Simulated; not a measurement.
**Cl2H2O2Si: one molecule under many settings**

Aim: run Cl2H2O2Si under a spread of inputs, and see what each costs and gives.

Computed with an electronic-structure code, Gaussian basis. Level: the settings change from run to run.

## 1. The geometry

An earlier PBE0-D4 in a triple-zeta def2 set relaxation fixed the geometry.

SMILES `O[Si](O)(Cl)Cl`, 7 atoms, charge 0, spin multiplicity 1.

Atoms are counted from 1 here; the program's logs count them from 0.

Bond lengths: O1–Si2 1.622 Å, O1–H6 0.959 Å, Si2–O3 1.615 Å, Si2–Cl4 2.026 Å, Si2–Cl5 2.044 Å, O3–H7 0.959 Å. Angles: Si2–O1–H6 118.4°, O1–Si2–O3 109.0°, O1–Si2–Cl4 112.3°, O1–Si2–Cl5 109.0°, O3–Si2–Cl4 106.6°, O3–Si2–Cl5 111.9°, Cl4–Si2–Cl5 108.1°, Si2–O3–H7 117.8°.

## 2. B2PLYP/def2-SVPD

Set apart from the defaults: finite nuclei.

in.yaml

```yaml
crystal:
  periodic: [false, false, false]
  atoms:
    - {symbol: O, position_ang: [-0.871022, 0.335688, 1.038423]}
    - {symbol: Si, position_ang: [-0.021946, -0.071831, -0.281859]}
    - {symbol: O, position_ang: [1.105677, -1.152150, 0.129865]}
    - {symbol: Cl, position_ang: [-1.175556, -0.949700, -1.696823]}
    - {symbol: Cl, position_ang: [0.799009, 1.615660, -1.091051]}
    - {symbol: H, position_ang: [-1.456573, 1.093153, 0.988989]}
    - {symbol: H, position_ang: [1.681612, -0.938721, 0.866756]}
basis:
  gaussian: {orbitals: def2-SVPD, nuclear_model: gaussian}
hamiltonian: {xc: {name: B2PLYP}}
```

On the command line:

```console
> dft run in.yaml --threads 4 --pin off --events-out ev --progress --plain --max-ram 10444MiB
```

Output:

```text
Functional definition: B2PLYP
  name "B2PLYP"
  cite "Grimme, J. Chem. Phys. 124, 034108 (2006) doi:10.1063/1.2148954"
  cite "Becke, Phys. Rev. A 38, 3098 (1988) doi:10.1103/PhysRevA.38.3098"
  cite "Lee, Yang & Parr, Phys. Rev. B 37, 785 (1988) doi:10.1103/PhysRevB.37.785"
  parameter a = 0.53
  parameter c = 0.27
  exchange = (1 - a)*b88_x + a*exact_x
  correlation = (1 - c)*lyp_c + c*(mp2_os + mp2_ss)
1320 factors; integrals over basis functions are off by at most 1.1e-3 eV
mean field evaluation 1: about -37014.9544 eV, gradient 5.9e1 eV
mean field evaluation 2: about -37015.0179 eV, gradient 5.9e1 eV
mean field evaluation 4: about -37020.8726 eV, gradient 3.5e0 eV
mean field evaluation 8: about -37020.9054 eV, gradient 8.0e-2 eV
mean field evaluation 16: about -37020.9054 eV, gradient 1.4e-5 eV
mean field -37020.90538533 eV, -1360.4931792398 hartree, gradient 4.8e-6 eV, S^2 0.000000; 0 other end points of the search recorded, 0 dependent functions left out
17 core orbitals not correlated: weight in the atoms' cores, before any rotation towards them, 1.000 or more for the frozen orbitals, at most 0.000 for the correlated occupied ones
reference -37020.90555612 eV, -1360.4931855164 hartree; 16, 16 occupied and 107, 107 virtual orbitals, 1320 factors
second order -25.73990613 eV of doubles, -0.00000000 eV of singles
Total energy: -37027.85533078 eV, -1360.7485850242 hartree
```

Run time: 2.1 s. Hardware: 4 threads of Arm Neoverse V2, shared host; peak memory 0.37 GiB.

## 3. wB97X-V/def2-TZVP

Options: charge -1, multiplicity 2.

in.yaml, as its differences from that of step 2:

```diff
@@ -11,3 +11,6 @@
 basis:
-  gaussian: {orbitals: def2-SVPD, nuclear_model: gaussian}
-hamiltonian: {xc: {name: B2PLYP}}
+  gaussian: {orbitals: def2-TZVP}
+total_charge: -1
+magnetization: {spin_polarized: true, initial_magnetization: 1}
+hamiltonian: {xc: {name: wB97X-V}}
+output: {forces: true}
```

Launched as before.

Output, shortened:

```text
Functional definition: wB97X-V
  name "wB97X-V"
  cite "Mardirossian & Head-Gordon, Phys. Chem. Chem. Phys. 16, 9904 (2014) doi:10.1039/C3CP54374A"
  cite "Becke, J. Chem. Phys. 107, 8554 (1997) doi:10.1063/1.475007"
  cite "Vydrov & Van Voorhis, J. Chem. Phys. 133, 244103 (2010) doi:10.1063/1.3521275"
[...]
      + integral(e_c_pw_opposite_spin*poly(b97_u_opposite, cos0, cos1)) + vv10(b, c)
1168 factors; their error is unknown
228 factors; integrals over basis functions are off by at most 3.3e-5 eV
[...]
mean field -37049.80870243 eV, -1361.5553565519 hartree, gradient 1.6e-6 eV, S^2 0.751579; 4 other end points of the search recorded, 0 dependent functions left out
[...]
reference -37049.80870270 eV, -1361.5553565620 hartree; 34, 33 occupied and 151, 152 virtual orbitals, 1168 factors
Total energy: -37049.80870270 eV, -1361.5553565620 hartree
Atom 0 at    -0.871022     0.335688     1.038423 Å, force     0.632532    -1.278104     0.616572 eV/Å
Atom 1 at    -0.021946    -0.071831    -0.281859 Å, force     0.191500     0.049812     1.851457 eV/Å
Atom 2 at     1.105677    -1.152150     0.129865 Å, force    -0.073596    -1.211951    -1.355811 eV/Å
Atom 3 at    -1.175556    -0.949700    -1.696823 Å, force    -0.861119    -0.679178    -1.355974 eV/Å
Atom 4 at     0.799009     1.615660    -1.091051 Å, force     0.578669     1.103727    -0.857425 eV/Å
Atom 5 at    -1.456573     1.093153     0.988989 Å, force    -1.207507     1.535964    -0.059257 eV/Å
Atom 6 at     1.681612    -0.938721     0.866756 Å, force     0.739521     0.479731     1.160438 eV/Å
Dipole moment:    -0.022029     0.067825    -0.576996 e Å
```

Run time: 35 s. Hardware: 4 threads of Arm Neoverse V2, shared host; peak memory 1.1 GiB.

Largest force 1.955 eV/Å, ⟨S²⟩ 0.752.

## 4. CCSD/def2-TZVPP

Options: 1 DIIS vectors, high accuracy.

in.yaml, as its differences from that of step 3:

```diff
@@ -11,6 +11,5 @@
 basis:
-  gaussian: {orbitals: def2-TZVP}
-total_charge: -1
-magnetization: {spin_polarized: true, initial_magnetization: 1}
-hamiltonian: {xc: {name: wB97X-V}}
-output: {forces: true}
+  gaussian: {orbitals: def2-TZVPP}
+hamiltonian: {xc: {name: HF}}
+correlation: {method: ccsd, diis_vectors: 1}
+accuracy: high
```

Launched as before.

Output, shortened:

```text
Functional definition: HF
  name "HF"
  cite "Fock, Z. Phys. 61, 126 (1930) doi:10.1007/BF01340294"
  parent pbe
[...]
3505 factors; integrals over basis functions are off by at most 3.4e-8 eV
[...]
mean field -36984.63315789 eV, -1359.1601994677 hartree, gradient 7.6e-8 eV, S^2 0.000000; 0 other end points of the search recorded, 0 dependent functions left out
17 core orbitals not correlated: weight in the atoms' cores, before any rotation towards them, 1.000 or more for the frozen orbitals, at most 0.000 for the correlated occupied ones
reference -36984.63315789 eV, -1359.1601994677 hartree; 16, 16 occupied and 183, 183 virtual orbitals, 3505 factors
second order -26.33679445 eV of doubles, -0.00000000 eV of singles
cycle   1  -26.68552130 eV  change   -3.5e-1 eV  update   9.6e-2
[...]
cycle  24  -27.30418886 eV  change  -6.3e-10 eV  update   3.2e-9
Total energy: -37011.93734675 eV, -1360.1636099010 hartree
```

It took 90 s on 4 threads of Arm Neoverse V2, shared host; peak memory 6.9 GiB.

T1 0.010.

## 5. wB97X/6-31++G**

This run has atoms shaken by 0.03 Å, a grid of angular degree 47.

in.yaml

```yaml
crystal:
  periodic: [false, false, false]
  atoms:
    - {symbol: O, position_ang: [-0.856265, 0.323259, 1.007461]}
    - {symbol: Si, position_ang: [0.006942, -0.053681, -0.293503]}
    - {symbol: O, position_ang: [1.097122, -1.145013, 0.177959]}
    - {symbol: Cl, position_ang: [-1.153113, -0.961485, -1.746791]}
    - {symbol: Cl, position_ang: [0.827240, 1.666528, -1.082855]}
    - {symbol: H, position_ang: [-1.467785, 1.112661, 1.022676]}
    - {symbol: H, position_ang: [1.682163, -0.930370, 0.867408]}
basis:
  gaussian: {orbitals: "6-31++G**", final_grid: {core_spheres: 20, valence_spheres: 16, degree: 47}}
hamiltonian: {xc: {name: wB97X}}
output: {forces: true}
```

The command is unchanged.

Output, shortened:

```text
Functional definition: wB97X
  name "wB97X"
  cite "Chai & Head-Gordon, J. Chem. Phys. 128, 084106 (2008) doi:10.1063/1.2834918"
  cite "Becke, J. Chem. Phys. 107, 8554 (1997) doi:10.1063/1.475007"
[...]
  # The coefficients of nought are those of the uniform gas.
[...]
      + exact_x_lr(omega)
[...]
      + integral(e_c_pw_opposite_spin*poly(b97_u_opposite, 1, cos1, cos2, cos3, cos4))
1021 factors; integrals over basis functions are off by at most 7.6e-4 eV
270 factors; integrals over basis functions are off by at most 2.0e-5 eV
[...]
mean field -37052.53121815 eV, -1361.6554071595 hartree, gradient 2.6e-5 eV, S^2 0.000000; 0 other end points of the search recorded, 0 dependent functions left out
[...]
reference -37052.53115452 eV, -1361.6554048211 hartree; 33, 33 occupied and 86, 86 virtual orbitals, 1021 factors
Total energy: -37052.53115452 eV, -1361.6554048211 hartree
Atom 0 at    -0.856265     0.323259     1.007461 Å, force    -1.793577     1.905577     0.867922 eV/Å
Atom 1 at     0.006942    -0.053681    -0.293503 Å, force    -0.262727    -0.147912    -1.290593 eV/Å
Atom 2 at     1.097122    -1.145013     0.177959 Å, force    -0.656313    -0.674183    -1.484154 eV/Å
Atom 3 at    -1.153113    -0.961485    -1.746791 Å, force     0.440194     0.352310     0.446981 eV/Å
Atom 4 at     0.827240     1.666528    -1.082855 Å, force    -0.074098    -0.312849     0.085718 eV/Å
Atom 5 at    -1.467785     1.112661     1.022676 Å, force     1.132463    -1.490816    -0.060106 eV/Å
Atom 6 at     1.682163    -0.930370     0.867408 Å, force     1.214057     0.367874     1.434231 eV/Å
Dipole moment:     0.019499     0.328169     0.410767 e Å
```

Wall time 3 s (4 threads of Arm Neoverse V2, shared host); peak memory 0.32 GiB.

Largest force 2.757 eV/Å, dipole 2.53 D.

## 6. r2SCAN/aug-cc-pVTZ

This run has atoms shaken by 0.03 Å, relativity set to scalar, the search for lower states set to off.

in.yaml

```yaml
crystal:
  periodic: [false, false, false]
  atoms:
    - {symbol: O, position_ang: [-0.866462, 0.349538, 1.075981]}
    - {symbol: Si, position_ang: [-0.076425, -0.087603, -0.269305]}
    - {symbol: O, position_ang: [1.080086, -1.167825, 0.161117]}
    - {symbol: Cl, position_ang: [-1.156991, -0.929507, -1.664743]}
    - {symbol: Cl, position_ang: [0.791914, 1.620909, -1.082323]}
    - {symbol: H, position_ang: [-1.433071, 1.121054, 0.995104]}
    - {symbol: H, position_ang: [1.656896, -0.928923, 0.854533]}
basis:
  gaussian: {orbitals: aug-cc-pVTZ}
hamiltonian: {xc: {name: r2SCAN}, pseudopotentials: {relativity: scalar}}
scf: {lower_state_search: off}
```

The command is unchanged.

Output, shortened:

```text
Functional definition: r2SCAN
  name "r2SCAN"
  cite "Furness, Kaplan, Ning, Perdew & Sun, J. Phys. Chem. Lett. 11, 8208 (2020) doi:10.1021/acs.jpclett.0c02405"
  cite "Furness, Kaplan, Ning, Perdew & Sun, J. Phys. Chem. Lett. 11, 9248 (2020) doi:10.1021/acs.jpclett.0c03077"
  parent r2scan
[...]
1588 factors; their error is unknown
[...]
mean field -37139.37470255 eV, -1364.8468463465 hartree, gradient 2.8e-6 eV, S^2 0.000000; 0 other end points of the search recorded, 0 dependent functions left out
reference -37139.37472488 eV, -1364.8468471670 hartree; 33, 33 occupied and 255, 255 virtual orbitals, 1588 factors
Total energy: -37139.37472488 eV, -1364.8468471670 hartree
Relativity: scalar
Checks for a lower state left out: stability, starts, cluster_reference, orbital_swaps, neighbouring_geometries, increment
```

Wall time 3.5 s (4 threads of Arm Neoverse V2, shared host); peak memory 0.52 GiB.

## 7. B2PLYP/def2-TZVPP

This run has atoms shaken by 0.15 Å, the search for lower states set to full.

in.yaml

```yaml
crystal:
  periodic: [false, false, false]
  atoms:
    - {symbol: O, position_ang: [-0.677527, 0.412973, 1.195385]}
    - {symbol: Si, position_ang: [0.017802, 0.040948, -0.256846]}
    - {symbol: O, position_ang: [1.275688, -1.305311, 0.012566]}
    - {symbol: Cl, position_ang: [-1.131912, -0.844106, -1.586776]}
    - {symbol: Cl, position_ang: [0.744334, 1.460816, -0.835569]}
    - {symbol: H, position_ang: [-1.412547, 0.859927, 1.086320]}
    - {symbol: H, position_ang: [1.777915, -1.022079, 0.873696]}
basis:
  gaussian: {orbitals: def2-TZVPP}
hamiltonian: {xc: {name: B2PLYP}}
scf: {lower_state_search: full}
```

Launched as before.

Output, shortened:

```text
Functional definition: B2PLYP
  name "B2PLYP"
  cite "Grimme, J. Chem. Phys. 124, 034108 (2006) doi:10.1063/1.2148954"
  cite "Becke, Phys. Rev. A 38, 3098 (1988) doi:10.1103/PhysRevA.38.3098"
  cite "Lee, Yang & Parr, Phys. Rev. B 37, 785 (1988) doi:10.1103/PhysRevB.37.785"
[...]
1308 factors; integrals over basis functions are off by at most 7.5e-4 eV
[...]
mean field -37033.89775123 eV, -1360.9706398801 hartree, gradient 9.4e-6 eV, S^2 0.000000; 0 other end points of the search recorded, 0 dependent functions left out
17 core orbitals not correlated: weight in the atoms' cores, before any rotation towards them, 1.000 or more for the frozen orbitals, at most 0.000 for the correlated occupied ones
reference -37033.89791051 eV, -1360.9706457335 hartree; 16, 16 occupied and 183, 183 virtual orbitals, 1308 factors
second order -32.18617612 eV of doubles, -0.00000000 eV of singles
Total energy: -37042.58817806 eV, -1361.2900071756 hartree
```

It took 3.6 s on 4 threads of Arm Neoverse V2, shared host; peak memory 0.53 GiB.

## 8. r2SCAN0/6-31++G**

Set apart from the defaults: density fitting with cc-pVTZ-jkfit, high accuracy.

in.yaml

```yaml
crystal:
  periodic: [false, false, false]
  atoms:
    - {symbol: O, position_ang: [-0.871022, 0.335688, 1.038423]}
    - {symbol: Si, position_ang: [-0.021946, -0.071831, -0.281859]}
    - {symbol: O, position_ang: [1.105677, -1.152150, 0.129865]}
    - {symbol: Cl, position_ang: [-1.175556, -0.949700, -1.696823]}
    - {symbol: Cl, position_ang: [0.799009, 1.615660, -1.091051]}
    - {symbol: H, position_ang: [-1.456573, 1.093153, 0.988989]}
    - {symbol: H, position_ang: [1.681612, -0.938721, 0.866756]}
basis:
  gaussian: {orbitals: "6-31++G**", fitting: {mean_field: cc-pVTZ-jkfit}}
hamiltonian: {xc: {name: r2SCAN0}}
accuracy: high
output: {forces: true}
```

Launched as before.

Output, shortened:

```text
Functional definition: r2SCAN0
  name "r2SCAN0"
  cite "Bursch, Neugebauer, Ehlert & Grimme, J. Chem. Phys. 156, 134105 (2022) doi:10.1063/5.0086040"
  cite "Furness, Kaplan, Ning, Perdew & Sun, J. Phys. Chem. Lett. 11, 8208 (2020) doi:10.1021/acs.jpclett.0c02405"
  cite "Furness, Kaplan, Ning, Perdew & Sun, J. Phys. Chem. Lett. 11, 9248 (2020) doi:10.1021/acs.jpclett.0c03077"
  parent r2scan
[...]
581 factors; integrals over basis functions are off by at most 2.7e-1 eV
[...]
mean field -37048.86919371 eV, -1361.5208302434 hartree, gradient 1.9e-8 eV, S^2 0.000000; 0 other end points of the search recorded, 0 dependent functions left out
[...]
reference -37048.86919570 eV, -1361.5208303163 hartree; 33, 33 occupied and 86, 86 virtual orbitals, 581 factors
Total energy: -37048.86919570 eV, -1361.5208303163 hartree
Atom 0 at    -0.871022     0.335688     1.038423 Å, force    -0.190167     0.228436     0.087552 eV/Å
Atom 1 at    -0.021946    -0.071831    -0.281859 Å, force    -0.020817    -0.040880    -0.232597 eV/Å
Atom 2 at     1.105677    -1.152150     0.129865 Å, force     0.241655    -0.043562     0.164775 eV/Å
Atom 3 at    -1.175556    -0.949700    -1.696823 Å, force    -0.040442    -0.022982    -0.020904 eV/Å
Atom 4 at     0.799009     1.615660    -1.091051 Å, force     0.031101     0.056687    -0.000253 eV/Å
Atom 5 at    -1.456573     1.093153     0.988989 Å, force     0.034726    -0.099174     0.088453 eV/Å
Atom 6 at     1.681612    -0.938721     0.866756 Å, force    -0.056056    -0.078525    -0.087026 eV/Å
Dipole moment:     0.003775     0.283390     0.382536 e Å
```

Wall time 6.5 s (4 threads of Arm Neoverse V2, shared host); peak memory 0.3 GiB.

Largest force 0.310 eV/Å, dipole 2.29 D.

## 9. LC-wPBE/def2-mTZVP

Options: the search for lower states set to off.

in.yaml, as its differences from that of step 8:

```diff
@@ -11,5 +11,5 @@
 basis:
-  gaussian: {orbitals: "6-31++G**", fitting: {mean_field: cc-pVTZ-jkfit}}
-hamiltonian: {xc: {name: r2SCAN0}}
-accuracy: high
+  gaussian: {orbitals: def2-mTZVP}
+hamiltonian: {xc: {name: LC-wPBE}}
+scf: {lower_state_search: off}
 output: {forces: true}
```

Launched as before.

Output, shortened:

```text
Functional definition: LC-wPBE
  name "LC-wPBE"
  cite "Vydrov & Scuseria, J. Chem. Phys. 125, 234109 (2006) doi:10.1063/1.2409292"
  cite "Heyd & Scuseria, J. Chem. Phys. 120, 7274 (2004) doi:10.1063/1.1668634"
  cite "Ernzerhof & Perdew, J. Chem. Phys. 109, 3313 (1998) doi:10.1063/1.476928"
  cite "Perdew, Burke & Ernzerhof, Phys. Rev. Lett. 77, 3865 (1996) doi:10.1103/PhysRevLett.77.3865"
  parent pbe
[...]
1064 factors; their error is unknown
404 factors; integrals over basis functions are off by at most 1.5e-5 eV
[...]
mean field -37045.60648042 eV, -1361.4009277414 hartree, gradient 5.5e-6 eV, S^2 0.000000; 0 other end points of the search recorded, 0 dependent functions left out
[...]
reference -37045.60648042 eV, -1361.4009277416 hartree; 33, 33 occupied and 87, 87 virtual orbitals, 1064 factors
Total energy: -37045.60648042 eV, -1361.4009277416 hartree
Atom 0 at    -0.871022     0.335688     1.038423 Å, force    -0.004316    -0.043546     0.061365 eV/Å
Atom 1 at    -0.021946    -0.071831    -0.281859 Å, force     0.003606    -0.016374    -0.176777 eV/Å
Atom 2 at     1.105677    -1.152150     0.129865 Å, force     0.031246    -0.086131    -0.085208 eV/Å
Atom 3 at    -1.175556    -0.949700    -1.696823 Å, force    -0.019890     0.006875    -0.008214 eV/Å
Atom 4 at     0.799009     1.615660    -1.091051 Å, force    -0.016323    -0.005244     0.014143 eV/Å
Atom 5 at    -1.456573     1.093153     0.988989 Å, force    -0.131394     0.156504     0.052766 eV/Å
Atom 6 at     1.681612    -0.938721     0.866756 Å, force     0.137072    -0.012084     0.141925 eV/Å
Dipole moment:     0.002365     0.247521     0.388433 e Å
Checks for a lower state left out: stability, starts, cluster_reference, orbital_swaps, neighbouring_geometries, increment
```

It took 1 s on 4 threads of Arm Neoverse V2, shared host.

Largest force 0.211 eV/Å, dipole 2.21 D.

## 10. BLYP/cc-pVDZ

Set apart from the defaults: atoms shaken by 0.15 Å, density fitting with cc-pVTZ-jkfit.

in.yaml

```yaml
crystal:
  periodic: [false, false, false]
  atoms:
    - {symbol: O, position_ang: [-0.432753, 0.217951, 1.097187]}
    - {symbol: Si, position_ang: [-0.186202, -0.150749, -0.597647]}
    - {symbol: O, position_ang: [1.239714, -1.063616, 0.248759]}
    - {symbol: Cl, position_ang: [-1.261170, -0.964436, -1.861939]}
    - {symbol: Cl, position_ang: [0.858125, 1.437485, -1.063291]}
    - {symbol: H, position_ang: [-1.304237, 1.222353, 1.052575]}
    - {symbol: H, position_ang: [1.595808, -0.972788, 0.943638]}
basis:
  gaussian: {orbitals: cc-pVDZ, fitting: {mean_field: cc-pVTZ-jkfit}}
hamiltonian: {xc: {name: BLYP}}
```

The command is unchanged.

Output:

```text
Functional definition: BLYP
  name "BLYP"
  cite "Becke, Phys. Rev. A 38, 3098 (1988) doi:10.1103/PhysRevA.38.3098"
  cite "Lee, Yang & Parr, Phys. Rev. B 37, 785 (1988) doi:10.1103/PhysRevB.37.785"
  parameter beta = 0.0042
  parameter a = 0.04918
  parameter b = 0.132
  parameter c = 0.2533
  parameter d = 0.349
  exchange = b88_x(beta = beta)
  correlation = lyp_c(a = a, b = b, c = c, d = d)
581 factors; integrals over basis functions are off by at most 1.1e-1 eV
mean field evaluation 1: about -37033.6003 eV, gradient 8.7e1 eV
mean field evaluation 2: about -36813.8879 eV, gradient 2.6e2 eV
mean field evaluation 4: about -37047.5050 eV, gradient 1.5e1 eV
mean field evaluation 8: about -37048.0634 eV, gradient 1.6e-1 eV
mean field evaluation 16: about -37048.0639 eV, gradient 5.7e-5 eV
mean field -37048.06394608 eV, -1361.4912379386 hartree, gradient 5.7e-5 eV, S^2 0.000000; 0 other end points of the search recorded, 0 dependent functions left out
reference -37048.06425087 eV, -1361.4912491395 hartree; 33, 33 occupied and 59, 59 virtual orbitals, 581 factors
Total energy: -37048.06425087 eV, -1361.4912491395 hartree
```

Run time: 0.6 s. Hardware: 4 threads of Arm Neoverse V2, shared host.

## 11. All runs side by side

```csv
level,charge,multiplicity,geometry,functions,energy (eV),time
B2PLYP/def2-SVPD,0,1,relaxed,140,-37027.855,2.1 s
wB97X-V/def2-TZVP,-1,2,relaxed,185,-37049.809,35 s
CCSD/def2-TZVPP,0,1,relaxed,216,-37011.937,90 s
wB97X/6-31++G**,0,1,shaken,119,-37052.531,3 s
r2SCAN/aug-cc-pVTZ,0,1,shaken,288,-37139.375,3.5 s
B2PLYP/def2-TZVPP,0,1,shaken,216,-37042.588,3.6 s
r2SCAN0/6-31++G**,0,1,relaxed,119,-37048.869,6.5 s
LC-wPBE/def2-mTZVP,0,1,relaxed,120,-37045.606,1 s
BLYP/cc-pVDZ,0,1,shaken,92,-37048.064,0.6 s
```

## 12. Results

| quantity | value |
| --- | --- |
| runs | 9 |
| quickest | BLYP/cc-pVDZ, 0.6 s |
| slowest | CCSD/def2-TZVPP, 90 s |
| spread of total energies, same state and geometry | 36.9 eV |
| dipole, same state and geometry | 2.21 to 2.29 D |

**Reading.** Run time spans a factor of 149, from BLYP/cc-pVDZ to CCSD/def2-TZVPP. The jobs differ in tasks and options as well as level. At the PBE0-D4/def2-TZVP geometry and in the same state, runs without warnings or point charges leave forces up to 0.31 eV/Å (r2SCAN0/6-31++G**), against 2.8 eV/Å where the atoms were moved.
